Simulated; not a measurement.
**Ir3Se: from a guess to a relaxed structure**

Where does this trial cell of Ir3Se go when cell and atoms are let free?

Method: DFT PBE, scalar-relativistic, plane waves, PAW.

1 further run of the same task is left out (it didn't finish).

## Step 1: Starting point

Symmetry: P6/mmm, No. 191, hexagonal system. Conventional cell: a = 4.231 Å, b = 4.231 Å, c = 4.518 Å, α = 90.00°, β = 90.00°, γ = 120.00°. Ir (site symmetry 6/mmm) is surrounded by 2 Se at 2.26 Å. Around Ir (site symmetry -6m2) lie 3 Se at 2.44 Å and 3 Ir at 2.44 Å. Se (site symmetry 6/mmm) has 8 Ir at 2.26 to 2.44 Å in its first shell of neighbours.

Coordinates:

```cif
data_structure
_symmetry_space_group_name_H-M 'P6/mmm'
_symmetry_Int_Tables_number 191
_cell_length_a 4.2312
_cell_length_b 4.2312
_cell_length_c 4.5183
_cell_angle_alpha 90.000
_cell_angle_beta 90.000
_cell_angle_gamma 120.000
_cell_volume 70.05
loop_
_atom_site_label
_atom_site_type_symbol
_atom_site_symmetry_multiplicity
_atom_site_Wyckoff_symbol
_atom_site_fract_x
_atom_site_fract_y
_atom_site_fract_z
_atom_site_occupancy
Ir1 Ir 1 b 0.00000 0.00000 0.50000 1
Ir2 Ir 2 c 0.33333 0.66667 0.00000 1
Se1 Se 1 a 0.00000 0.00000 0.00000 1
```

The cell is invented: species swapped into a database cell of Li3N (P6/mmm, No. 191), with Ir on the Li sites and Se on the N sites. The dimensions are guesses.

## Step 2: The guess as it stands, on a coarse mesh

Input file input.yaml:

```yaml
crystal:
  lattice:
    - [4.23122714, 0.0, 0.0]
    - [-2.11561357, 3.6643502, 0.0]
    - [0.0, 0.0, 4.51830561]
  atoms:
    - { symbol: Ir, position: [0.0, 0.0, 0.5], spin: -1.0 }
    - { symbol: Ir, position: [0.33333333, 0.66666667, 0.0], spin: 1.0 }
    - { symbol: Ir, position: [0.66666667, 0.33333333, 0.0], spin: 1.0 }
    - { symbol: Se, position: [0.0, 0.0, 0.0] }
basis:
  ecutwfc: 420
kpoints:
  mp_grid: { grid: [6, 6, 4] }
hamiltonian:
  xc: pbe
scf:
  occupations: { method: gaussian, width: 0.1 }
  lower_state_search: "off"
output:
  forces: true
  stress: true
  eigenvalues: true
  populations: true
magnetization:
  spin_polarized: true
```

Command:

```console
dft run input.yaml --threads 1 --pin off --max-ram 2560MiB --backend cpu --events-out ev --progress --plain --runs-dir out
```

What it wrote (excerpt; [...] marks lines left out):

```text
[...]
SCF converged after 19 iterations
Magnetization: 0.6783 μB (33.8391 up, 33.1609 down)
Absolute magnetization: 0.6905 μB (∫|ρ↑−ρ↓|, with the PAW one-centre terms)
Spin contamination: 0.0081 ħ² per cell (⟨S²⟩ above its minimum at these occupations)
Per-site moments (μB) at R_I (Å): [(0.11136840954301294, 0.9319005320625), (0.23077327349630525, 1.0076963039580489), (0.23077327349630533, 1.0076963039580489), (0.00391756719308821, 0.9319005320625)]
Free energy (F): -41267.336747 eV
[...]
E sigma→0 (E₀):  -41267.317430 eV
Entropy (-TS):   -0.038634 eV (-9.658 meV/atom)
Fermi energy:    18.229987 eV
[...]
--- Forces (eV/Å), atoms counted from 1 ---
  atom   1  Ir    -0.00000000     0.00000000     0.00000000
  atom   2  Ir    -0.00000000    -0.00000000     0.00000000
  atom   3  Ir    -0.00000000     0.00000000     0.00000000
  atom   4  Se     0.00000000    -0.00000000     0.00000000
[...]
--- Stress (GPa, compression-positive) ---
       42.601894       0.000000       0.000000
        0.000000      42.601894       0.000000
        0.000000       0.000000      12.721633
  P = ⅓ Tr σ = 32.6418 GPa (326.418 kbar)
--- Band table (eV; the first three rows and the last of 42) ---
[...]
--- Löwdin populations: 4 sites ---
  site symbol       q [e]    m [muB]
     0     Ir     16.9112     0.1447
     1     Ir     16.8500     0.2656
     2     Ir     16.8500     0.2656
     3     Se     15.8103     0.0107
  spilling = 0.008633 (of n_electrons = 67.000000)
```

Wall time 30 s (1 thread of Arm Neoverse N1, shared host); peak memory 0.44 GiB.

Per atom:

```
atom  moment in the atom's sphere (μB)  Löwdin electrons
 Ir1                              0.11             16.91
 Ir2                              0.23             16.85
 Ir3                              0.23             16.85
 Se4                              0.00             15.81
```

The Löwdin counts miss 0.58 of the 67 electrons, which the atomic orbitals do not span, so they are no charges.

Read-out: pressure 32.6 GPa, largest force 0.00 eV/Å, gap on this mesh none (metal). A cheap, loose relaxation comes first.

## Step 3: Rough relaxation on the coarse mesh

input.yaml, as its differences from that of step 2:

```diff
@@ -26 +26,6 @@
   spin_polarized: true
+relax:
+  adjacent_minimum: "off"
+  f_tol: 0.04
+  max_steps: 70
+  cell: { stress_tol: 0.4 }
```

Command:

```console
dft run input.yaml --threads 1 --pin off --max-ram 2560MiB --backend cpu --events-out ev --progress --plain --runs-dir out
```

What it wrote:

```text
Warning: RAYON_NUM_THREADS=1 ignored (pool sized by the plan → 1); use --threads N
Engine: dft, aarch64-unknown-linux-gnu
Pseudopotentials: kind: paw
Pseudopotential: Ir, paw, valence charge 17, recommended cutoff 420 eV (normal), Ir.paw
Pseudopotential: Se, paw, valence charge 16, recommended cutoff 420 eV (normal), Se.paw
Functional definition: PBE
  parameter kappa = 0.804
  parameter beta = 0.06672455060314922
  exchange = pbe_x(kappa = kappa, mu = beta*pi^2/3)
  correlation = pbe_c(beta = beta)
Crystal: 4 atoms, lattice volume = 70.055 Å³
Basis set: ecut = 420 eV, 1377 PW (Γ), exchange–correlation on 60×60×64 points (8 copies of the dense FFT grid, shifted against one another)
Bands: 42, of which v1, the nominal top of the filled ones, is band 34 counted from 1 (33 counted from 0)
Symmetry: 24 space group operations
Space group: P6/mmm (ITA 191), of the structure as read, at distance tolerance 4.1e-5 Å
Magnetic group: BNS 191.233 (UNI 1463), of the structure as read, at distance tolerance 4.1e-5 Å
k-points: 21 of 144
Non-local potential: Ir, projectors of the file, l = 0: 3, l = 1: 2, l = 2: 2, l = 3: 1
Non-local potential: Se, projectors of the file, l = 0: 2, l = 1: 2, l = 2: 3, l = 3: 1
PAW form: soft (Blöchl's): semilocal exchange-correlation on the pseudo side does not see the compensation charge
PAW one-centre angular grid: Ir, 590 points (default); XC on 64 Gauss nodes
PAW one-centre angular grid: Se, 590 points (default); XC on 64 Gauss nodes
Initial density: superposition of atomic densities (chi_scale 0.1, normalization cell)
Starting moments: Σ|m| = 3 μB on 3 of 4 sites
Initial wavefunctions: pseudopotential atomic-orbital guess
Functional: x = pbe(κ = 0.804, μ = 0.2195149727645171), c = pbe(β = 0.06672455060314922)
iter 1 solved again at ethr=2.86e-3 eV; its pass at ethr=3.10e-3 eV (dr2=1.92e0 eV) is discarded
SCF iter   1: F=—  HF=-41267.566671 eV  |F-HF|=—  |Δ(HF+E_count)|=         —  Δρ=4.60e-2 (↑4.60e-2 ↓3.40e-2)  dr2=1.89e0  dr2_m=6.42e-1  M=0.930 μB ∫|m|=1.371 μB  β_m=0.30  ethr=2.86e-3  ⟨swp⟩=1.0  Hψ=8680  notcnv=0
preconditioner: auto → Kerker (q_TF=auto, 2.708 Å⁻¹)  [metal: Δε(μ)=0.017 eV  Ē_g=8.899 eV  σ=0.100 eV  W_gap=0.10  n_scr=20 (ndim 8)  ℏωp=25.5 eV  f_vac=0.007  D(μ)=5.45/eV (n_scr^D=70)]
spin=Collinear: Kerker preconditioning applied to the charge; magnetization (m = ρ↑ − ρ↓) channel mixes plain (no charge-response kernel on spin).
SCF iter   2: F=—  HF=-41267.378192 eV  |F-HF|=—  |Δ(HF+E_count)|=   1.88e-1  Δρ=2.88e-2 (↑2.71e-2 ↓2.88e-2)  dr2=5.91e-1  dr2_m=3.57e-1  M=0.760 μB ∫|m|=1.225 μB  β_m=0.30  ethr=2.83e-3  ⟨swp⟩=2.0  Hψ=2045  notcnv=0
SCF iter   3: F=—  HF=-41267.299283 eV  |F-HF|=—  |Δ(HF+E_count)|=   7.89e-2  Δρ=1.98e-2 (↑1.98e-2 ↓1.93e-2)  dr2=1.45e-1  dr2_m=2.05e-1  M=0.709 μB ∫|m|=1.124 μB  β_m=0.30  ethr=8.82e-4  ⟨swp⟩=2.0  Hψ=2301  notcnv=0  defer=100
SCF iter   4: F=—  HF=-41267.291059 eV  |F-HF|=—  |Δ(HF+E_count)|=   8.22e-3  Δρ=1.43e-2 (↑1.43e-2 ↓1.39e-2)  dr2=1.99e-2  dr2_m=1.22e-1  M=0.646 μB ∫|m|=1.027 μB  β_m=0.30  ethr=2.16e-4  ⟨swp⟩=2.0  Hψ=2568  notcnv=0  defer=100
SCF iter   5: F=—  HF=-41267.303441 eV  |F-HF|=—  |Δ(HF+E_count)|=   1.24e-2  Δρ=1.12e-2 (↑1.12e-2 ↓1.02e-2)  dr2=3.66e-3  dr2_m=7.32e-2  M=0.661 μB ∫|m|=0.954 μB  β_m=0.30  ethr=2.97e-5  ⟨swp⟩=2.0  Hψ=3465  notcnv=0  defer=100
SCF iter   6: F=—  HF=-41267.313173 eV  |F-HF|=—  |Δ(HF+E_count)|=   9.73e-3  Δρ=8.53e-3 (↑8.33e-3 ↓8.53e-3)  dr2=7.21e-4  dr2_m=4.55e-2  M=0.653 μB ∫|m|=0.886 μB  β_m=0.30  ethr=5.46e-6  ⟨swp⟩=2.1  Hψ=2738  notcnv=0  defer=101
SCF iter   7: F=—  HF=-41267.319926 eV  |F-HF|=—  |Δ(HF+E_count)|=   6.75e-3  Δρ=6.92e-3 (↑6.92e-3 ↓6.49e-3)  dr2=4.10e-4  dr2_m=2.89e-2  M=0.656 μB ∫|m|=0.829 μB  β_m=0.30  ethr=1.08e-6  ⟨swp⟩=2.0  Hψ=2951  notcnv=0  defer=101
SCF iter   8: F=—  HF=-41267.324447 eV  |F-HF|=—  |Δ(HF+E_count)|=   4.52e-3  Δρ=5.53e-3 (↑5.29e-3 ↓5.53e-3)  dr2=2.13e-4  dr2_m=1.88e-2  M=0.657 μB ∫|m|=0.780 μB  β_m=0.30  ethr=6.12e-7  ⟨swp⟩=2.0  Hψ=2272  notcnv=0  defer=103
Mixer restart at iter 8: flushing history
spin-set hold released at iteration 8 (site moments contracting): the magnetisation degrees of freedom join the quasi-Newton model from the next iteration; the mixer history was flushed
SCF iter   9: F=—  HF=-41267.327569 eV  |F-HF|=—  |Δ(HF+E_count)|=   3.12e-3  Δρ=4.44e-3 (↑4.44e-3 ↓4.39e-3)  dr2=4.50e-5  dr2_m=1.25e-2  M=0.660 μB ∫|m|=0.742 μB  β_m=0.54  ethr=3.18e-7  ⟨swp⟩=2.1  Hψ=2355  notcnv=0  defer=103
SCF iter  10: F=—  HF=-41267.335069 eV  |F-HF|=—  |Δ(HF+E_count)|=   7.50e-3  Δρ=2.43e-3 (↑6.72e-4 ↓2.43e-3)  dr2=5.22e-3  dr2_m=1.53e-3  M=0.674 μB ∫|m|=0.695 μB  β_m=0.59  ethr=6.71e-8  ⟨swp⟩=3.2  Hψ=3737  notcnv=0  defer=102
SCF iter  11: F=—  HF=-41267.335890 eV  |F-HF|=—  |Δ(HF+E_count)|=   8.21e-4  Δρ=8.77e-4 (↑8.77e-4 ↓8.02e-4)  dr2=6.01e-5  dr2_m=4.46e-4  M=0.678 μB ∫|m|=0.696 μB  β_m=0.79  ethr=6.71e-8  ⟨swp⟩=2.5  Hψ=3324  notcnv=0  defer=102
SCF iter  12: F=—  HF=-41267.336642 eV  |F-HF|=—  |Δ(HF+E_count)|=   7.53e-4  Δρ=3.72e-4 (↑2.66e-4 ↓3.72e-4)  dr2=2.95e-5  dr2_m=6.32e-5  M=0.688 μB ∫|m|=0.702 μB  β_m=0.90  ethr=6.71e-8  ⟨swp⟩=3.0  Hψ=3445  notcnv=0  defer=102
SCF iter  13: F=—  HF=-41267.336751 eV  |F-HF|=—  |Δ(HF+E_count)|=   1.08e-4  Δρ=7.28e-5 (↑7.21e-5 ↓7.28e-5)  dr2=7.39e-6  dr2_m=2.33e-6  M=0.691 μB ∫|m|=0.704 μB  β_m=0.75  ethr=4.40e-8  ⟨swp⟩=2.5  Hψ=3162  notcnv=0  defer=102
SCF iter  14: F=—  HF=-41267.336745 eV  |F-HF|=—  |Δ(HF+E_count)|=   5.58e-6  Δρ=3.63e-5 (↑3.48e-5 ↓3.63e-5)  dr2=1.53e-7  dr2_m=7.93e-7  M=0.691 μB ∫|m|=0.704 μB  β_m=0.88  ethr=1.10e-8  ⟨swp⟩=2.0  Hψ=2969  notcnv=0  defer=102
SCF iter  15: F=—  HF=-41267.336746 eV  |F-HF|=—  |Δ(HF+E_count)|=   8.72e-7  Δρ=1.84e-5 (↑1.84e-5 ↓1.78e-5)  dr2=7.47e-8  dr2_m=1.94e-7  M=0.690 μB ∫|m|=0.702 μB  β_m=0.94  ethr=1.49e-10  ⟨swp⟩=10.3  Hψ=7622  notcnv=0
SCF iter  16: F=—  HF=-41267.336746 eV  |F-HF|=—  |Δ(HF+E_count)|=   2.54e-7  Δρ=1.65e-5 (↑1.65e-5 ↓1.32e-5)  dr2=2.19e-8  dr2_m=1.37e-7  M=0.688 μB ∫|m|=0.700 μB  β_m=0.97  ethr=1.11e-10  ⟨swp⟩=4.2  Hψ=5560  notcnv=0
iter 17 did not close the SCF: its close was put off for a magnetic moment that had not settled (scf_convergence_deferred on its scf_iter line)
SCF iter  17: F=-41267.336747 eV  HF=-41267.336747 eV  |F-HF|=1.26e-8  |Δ(HF+E_count)|=   4.15e-7  Δρ=1.10e-5 (↑1.10e-5 ↓8.62e-6)  dr2=2.34e-8  dr2_m=5.80e-8  M=0.685 μB ∫|m|=0.697 μB  β_m=0.98  ethr=3.28e-11  ⟨swp⟩=5.0  Hψ=6127  notcnv=0
iter 18 did not close the SCF: its close was put off for a magnetic moment that had not settled (scf_convergence_deferred on its scf_iter line)
SCF iter  18: F=-41267.336747 eV  HF=-41267.336747 eV  |F-HF|=3.22e-8  |Δ(HF+E_count)|=   3.10e-7  Δρ=3.54e-6 (↑2.94e-6 ↓3.54e-6)  dr2=4.60e-8  dr2_m=1.37e-9  M=0.678 μB ∫|m|=0.690 μB  β_m=0.99  ethr=3.28e-11  ⟨swp⟩=2.9  Hψ=7566  notcnv=0
SCF iter  19: F=-41267.336747 eV  HF=-41267.336747 eV  |F-HF|=1.53e-10  |Δ(HF+E_count)|=   1.95e-9  Δρ=9.05e-7 (↑9.05e-7 ↓8.79e-7)  dr2=3.56e-9  dr2_m=7.04e-11  M=0.678 μB ∫|m|=0.691 μB  ethr=3.28e-11  ⟨swp⟩=2.0  Hψ=5545  notcnv=0
SCF 1 converged in 19 iterations: F = -41267.336747 eV  dr2 = 3.56e-9
relax step   1: F+E_penalty+E_count = -41267.33674715 eV  Δ(F+E_penalty+E_count) = +0.000e0 eV  max|allowed force component| = 7.401e-17 eV/Å  Δτ_max = 0.0000 Å  P = +32.642 GPa  Ω = 70.055 Å³  (19 SCF iters, dr2 threshold 1.00e-7 eV, accepted)
[... 25 lines left out ...]
relax step   2: F+E_penalty+E_count = -41268.41996288 eV  Δ(F+E_penalty+E_count) = -1.083e0 eV  max|allowed force component| = 1.110e-16 eV/Å  Δτ_max = 0.0000 Å  P = +6.161 GPa  Ω = 78.335 Å³  energy of the carried Pulay correction = -3.189e-3 eV  (14 SCF iters, dr2 threshold 4.00e-7 eV, accepted)
[... 17 lines left out ...]
relax step   3: F+E_penalty+E_count = -41268.48328971 eV  Δ(F+E_penalty+E_count) = -6.333e-2 eV  max|allowed force component| = 1.850e-17 eV/Å  Δτ_max = 0.0000 Å  P = +1.578 GPa  Ω = 80.525 Å³  energy of the carried Pulay correction = -3.978e-3 eV  (9 SCF iters, dr2 threshold 4.00e-7 eV, accepted)
[... 14 lines left out ...]
relax step   4: F+E_penalty+E_count = -41268.48932460 eV  Δ(F+E_penalty+E_count) = -6.035e-3 eV  max|allowed force component| = 1.480e-16 eV/Å  Δτ_max = 0.0000 Å  P = +0.041 GPa  Ω = 81.331 Å³  energy of the carried Pulay correction = -4.269e-3 eV  (7 SCF iters, dr2 threshold 4.00e-7 eV, accepted)
[... 15 lines left out ...]
relax step   5: F+E_penalty+E_count = -41268.49333763 eV  Δ(F+E_penalty+E_count) = -4.013e-3 eV  max|allowed force component| = 7.401e-17 eV/Å  Δτ_max = 0.0000 Å  P = +0.096 GPa  Ω = 81.331 Å³  stress off target by 3.90e-1 GPa  SCF on the basis re-selected at this cell (its energy is not comparable with the rows above)  (8 SCF iters)
basis re-selected at this cell: Δ(F+E_penalty+E_count) = -4.013e-3 eV, ΔP = +0.055 GPa vs the last step (what re-selecting the basis moved, of the pressure what is left beyond the Pulay correction that the steps carried, after the strain that the cell walked since its last selection, with what the two solves' SCF thresholds leave and, on support functions, any second-order correction that the steps lacked; it is no measure of the basis error at this ecutwfc). The dense FFT grid was sized anew with the basis: this SCF ran on 32×32×32 points, the steps before it on 30×30×32, so part of this shift can come from that change (see relax.cell in the input reference). This SCF's stress stands 3.90e-1 GPa from its target on what of the cell is left free (relax.cell.stress_tol is 4.00e-1 GPa) and its largest allowed force component is 7.40e-17 eV/Å (relax.f_tol is 4.00e-2 eV/Å): within both
SCF converged after 8 iterations
Magnetization: 2.1614 μB (34.5807 up, 32.4193 down)
Absolute magnetization: 2.1854 μB (∫|ρ↑−ρ↓|, with the PAW one-centre terms)
Spin contamination: 0.0133 ħ² per cell (⟨S²⟩ above its minimum at these occupations)
Per-site moments (μB) at R_I (Å): [(0.48356898381984065, 0.951015747566947), (0.6597894435325626, 1.0748064563697262), (0.6597894435325627, 1.0748064563697262), (0.01535342293501391, 0.951015747566947)]
Free energy (F): -41268.493338 eV
Harris-Foulkes:  -41268.493338 eV  (|F-HF|=5.09e-11)
Internal energy: -41268.458843 eV  (E = F + TS)
E sigma→0 (E₀):  -41268.476090 eV
Entropy (-TS):   -0.034495 eV (-8.624 meV/atom)
Fermi energy:    14.863290 eV
--- Per-component energies (eV) ---
  E_band       = -1050.867071
  E_kinetic    = 1992.792658
  E_local      = -7991.503697  (includes V_loc(G=0)·N_el)
  E_nonlocal   = -367.914160
  E_hartree    = 3396.605687
  E_xc         = -903.051182
  E_vxc        = -991.522005  (∫ρ·V_xc dr)
  E_paw        = -29587.468983  (= ΣΔE_a)
  E_vpaw       = -485.931693  (= ΣTr[D̂ρ^β])
  E_aug_tail   = -0.000397  (compensation charges beyond the density's cutoff)
  E_ewald      = -7807.918768
  E_smearing   = -0.034495  (= −TS)
  E_closure    = 0.000000  (closes the sum)
  Σ components = -41268.493338   (vs F -41268.493338, Δ=0.00e0)
--- Forces (eV/Å), atoms counted from 1 ---
  atom   1  Ir     0.00000000    -0.00000000     0.00000000
  atom   2  Ir     0.00000000     0.00000000    -0.00000000
  atom   3  Ir    -0.00000000    -0.00000000     0.00000000
  atom   4  Se     0.00000000     0.00000000     0.00000000
  max |Σ_I F_I| component: 1.85e-17 eV/Å
--- Stress (GPa, compression-positive) ---
        0.339609      -0.000000       0.000000
       -0.000000       0.339609      -0.000000
        0.000000      -0.000000      -0.390184
  P = ⅓ Tr σ = 0.0963 GPa (0.963 kbar)
--- Band table (eV; the first three rows and the last of 42) ---
  k-point 0 ↑: bands = ["-77.1774", "-77.1183", "-76.4719", "-34.9637", "-34.9637", "-34.8328", "-34.8328", "-34.8295", "-34.4802", "-34.4802", "-34.0828", "-34.0828", "-33.9229", "-33.8171", "-33.7255", "-33.2609", "-33.2609", "-1.4479", "7.7827", "7.7827", "10.2358", "10.2995", "11.0994", "11.6496", "11.6496", "11.7702", "11.7702", "11.9695", "11.9695", "13.4546", "13.4546", "14.0344", "14.6505", "14.6505", "15.3157", "17.4362", "17.7232", "17.7232", "19.8973", "19.8973", "20.2015", "21.5306"]
[... 3 lines left out ...]
--- Relaxed structure (4 steps of the walk, 4 accepted, 1 SCFs on fresh bases) ---
  F+E_penalty+E_count = -41268.49333763 eV   max|allowed force component| = 7.401e-17 eV/Å   (the final SCF, on the basis selected at the relaxed cell)
  cell:  # Å, volume = 81.3314 Å³
    - [4.513016704813159, 1.0542879648568004e-33, 0.0]
    - [-2.2565083524065797, 3.908387114071733, 0.0]
    - [0.0, 0.0, 4.6109854427488335]
  atoms:
    - { symbol: Ir, position: [3.2995336233680543e-35, 2.734859016087604e-35, 0.5] }
    - { symbol: Ir, position: [0.33333333333333326, 0.6666666666666665, 0.0] }
    - { symbol: Ir, position: [0.6666666666666665, 0.33333333333333326, 0.0] }
    - { symbol: Se, position: [1.7434445099461248e-34, 4.168585544383765e-35, 0.0] }
--- Löwdin populations: 4 sites ---
  site symbol       q [e]    m [muB]
     0     Ir     16.8818     0.6611
     1     Ir     16.8386     0.7410
     2     Ir     16.8386     0.7410
     3     Se     15.9118     0.0419
  spilling = 0.007900 (of n_electrons = 67.000000)
```

Wall time 98 s (1 thread of Arm Neoverse N1, shared host); peak memory 0.48 GiB.

Relaxation path:

```csv
step,energy from step 1 (eV/cell),largest force component (eV/Å),pressure (GPa),volume (Å³)
1,0.0000,0.0000,32.64,70.05
2,-1.0832,0.0000,6.16,78.34
3,-1.1465,0.0000,1.58,80.52
4,-1.1526,0.0000,0.04,81.33
5,-1.1566,0.0000,0.10,81.33
```

Step 1 is the start. Step 5 repeats the geometry before it on a plane-wave basis chosen anew for that cell, so its energy need not be comparable with the rows above.

|  | before | after | change |
| --- | --- | --- | --- |
| a (Å) | 4.231 | 4.513 | +6.7 % |
| b (Å) | 4.231 | 4.513 | +6.7 % |
| c (Å) | 4.518 | 4.611 | +2.1 % |
| volume (Å³/atom) | 17.51 | 20.33 | +16.1 % |
| shortest distance (Å) | 2.259 | 2.305 | +2.1 % |
| space group (0.01 Å) | P6/mmm | P6/mmm | same |

The run keeps the 24 symmetry operations of the start, so it could not have lowered the symmetry.

Site by site:

```
atom  moment in the atom's sphere (μB)  Löwdin electrons
 Ir1                              0.48             16.88
 Ir2                              0.66             16.84
 Ir3                              0.66             16.84
 Se4                              0.02             15.91
```

The Löwdin counts miss 0.53 of the 67 electrons, which the atomic orbitals do not span, so they are no charges.

[end of part 1 of 2]
